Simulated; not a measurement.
# Molecular dynamics of Ca8H15, charge -1

Input:

```yaml
crystal:
  lattice:
    - [-6.0435, -3.65262, 0.0]
    - [6.0435, -3.65262, 0.0]
    - [0.0, 0.0, 6.91152]
  atoms:
    - { symbol: Ca, position: [0.2417628, 0.50889198, 0.13701065] }
    - { symbol: Ca, position: [1.00300619, 0.25998379, 0.60618915] }
    - { symbol: Ca, position: [-0.00413901, 0.74477953, 0.40546226] }
    - { symbol: Ca, position: [0.76103521, 0.49821868, 0.91012626] }
    - { symbol: H, position: [-0.048024, 0.23562873, 0.97962284] }
    - { symbol: H, position: [0.9304643, 0.80211917, 0.08595478] }
    - { symbol: H, position: [0.83784985, 0.46324463, 0.56461806] }
    - { symbol: H, position: [0.86459119, 0.8506825, 0.70685807] }
    - { symbol: H, position: [0.84543433, 0.41404852, 0.23394888] }
    - { symbol: H, position: [0.16152535, 0.60109791, 0.7915564] }
    - { symbol: H, position: [0.14917499, 0.21787758, 0.37056921] }
    - { symbol: Ca, position: [0.73758429, 0.9682577, 0.14653101] }
    - { symbol: Ca, position: [0.49628998, 0.78135786, 0.61605849] }
    - { symbol: Ca, position: [0.52959554, 0.27253929, 0.41324466] }
    - { symbol: Ca, position: [0.22357542, -0.00969765, 0.89635561] }
    - { symbol: H, position: [0.68439498, 0.05992702, 0.44197893] }
    - { symbol: H, position: [0.5606043, 0.66921718, 0.96190984] }
    - { symbol: H, position: [0.39598947, 0.24379695, 0.06786751] }
    - { symbol: H, position: [0.26851854, 0.93147715, 0.55712625] }
    - { symbol: H, position: [0.37292552, 0.38606428, 0.77668096] }
    - { symbol: H, position: [0.31455072, 0.8588816, 0.14145986] }
    - { symbol: H, position: [0.6722799, 0.16051887, 0.77335672] }
    - { symbol: H, position: [0.60148426, 0.59967279, 0.42686277] }
total_charge: -1
basis:
  ecutwfc: 420.0
kpoints:
  mp_grid: { grid: [2, 2, 2] }
hamiltonian:
  xc: pbesol
scf:
  occupations: { method: fermi_dirac, width: 0.05 }
  lower_state_search: "off"
md:
  timestep: 0.5
  n_steps: 230
  ensemble: nvt_langevin
  temperature: 1440.0
  initial_velocities: maxwell_boltzmann
  seed: 973476
  friction: 0.05
```

Launched with:

```bash
$ dft run input.yaml --threads 1 --pin off --max-ram 3072MiB --backend cpu --events-out ev --progress --plain --runs-dir out
```

It goes on from the last frame of an earlier run, with new velocities.

Output, in part (step lines):

```
md step     0: t =     0.00 fs  T =  1377.4 K  F+E_penalty+E_count = -14588.16467879 eV  E_kin = 4.094957 eV  (9 SCF iters)
md step     1: t =     0.50 fs  T =  1250.4 K  F+E_penalty+E_count = -14588.16485653 eV  E_kin = 3.717342 eV  (8 SCF iters)
md step     2: t =     1.00 fs  T =  1198.1 K  F+E_penalty+E_count = -14588.16170684 eV  E_kin = 3.561888 eV  (7 SCF iters)
md step     3: t =     1.50 fs  T =  1232.6 K  F+E_penalty+E_count = -14588.16260309 eV  E_kin = 3.664498 eV  (7 SCF iters)
md step     4: t =     2.00 fs  T =  1112.4 K  F+E_penalty+E_count = -14588.16127240 eV  E_kin = 3.307267 eV  (7 SCF iters)
md step     5: t =     2.50 fs  T =  1186.7 K  F+E_penalty+E_count = -14588.15036096 eV  E_kin = 3.528064 eV  (6 SCF iters)
md step     6: t =     3.00 fs  T =  1172.8 K  F+E_penalty+E_count = -14588.12347886 eV  E_kin = 3.486667 eV  (5 SCF iters)
md step     7: t =     3.50 fs  T =  1099.9 K  F+E_penalty+E_count = -14588.07850131 eV  E_kin = 3.270091 eV  (5 SCF iters)
[... lines left out ...]
md step   230: t =   115.00 fs  T =  1137.5 K  F+E_penalty+E_count = -14585.87970336 eV  E_kin = 3.381631 eV  (7 SCF iters)
```

The steps, from the saved trajectory:

```csv
time (fs),T (K),potential energy less start (eV)
0.0,1377,0.000
3.5,1100,0.086
7.0,851,0.470
10.5,981,0.418
14.0,1239,0.365
17.5,1034,0.769
21.0,1309,0.755
24.5,1307,0.902
28.0,986,1.002
31.5,1037,0.860
35.0,1262,0.672
38.5,1129,0.727
42.0,1474,0.788
45.5,1782,0.265
49.0,1762,0.418
52.5,1631,0.674
56.0,1477,0.311
59.5,1365,0.008
63.0,1346,0.150
66.5,1396,0.163
70.0,1526,0.659
73.5,1491,0.984
77.0,1360,1.359
80.5,1333,1.994
84.0,1500,2.385
87.5,1466,2.382
91.0,1489,2.405
94.5,1372,2.407
98.0,1357,1.894
101.5,1280,1.894
105.0,1120,2.439
108.5,1118,2.598
112.0,1365,2.016
```

All steps were run. A run of 0.12 ps of so small a system gives no equilibrium averages. Limits of this set-up: coarse k mesh, charged cell in a uniform background, uncorrected.

Mean squared displacements from the first frame to the last, about the centre of mass: Ca 0.22 Å², H 0.39 Å².

Last frame:

```xyz
23
Lattice="-6.0435 -3.6526 0.0000 6.0435 -3.6526 0.0000 0.0000 0.0000 6.9115" Properties=species:S:1:pos:R:3
Ca 1.696 -2.496 0.020
Ca -4.391 -4.724 3.745
Ca 4.572 -2.901 2.802
Ca -1.522 -4.532 5.821
H 1.971 -0.575 5.807
H -0.794 -6.174 0.401
H -2.349 -4.724 3.940
H -0.017 -7.103 4.897
H -2.443 -4.251 1.171
H 2.969 -2.876 4.537
H -0.058 -0.707 1.690
Ca 1.495 -6.209 1.197
Ca 1.520 -4.733 4.355
Ca -1.630 -3.063 2.998
Ca -0.909 -0.988 6.500
H -3.813 -2.242 3.000
H 1.448 -4.560 6.352
H -0.599 -2.619 0.625
H 4.253 -4.611 3.423
H -0.182 -2.901 4.978
H 3.387 -4.004 0.717
H -2.563 -2.624 5.333
H -0.034 -4.779 3.007
```

Time of the run: 18 min on 1 thread of Arm Neoverse V2, with other jobs on the host, peak memory 0.64 GiB.
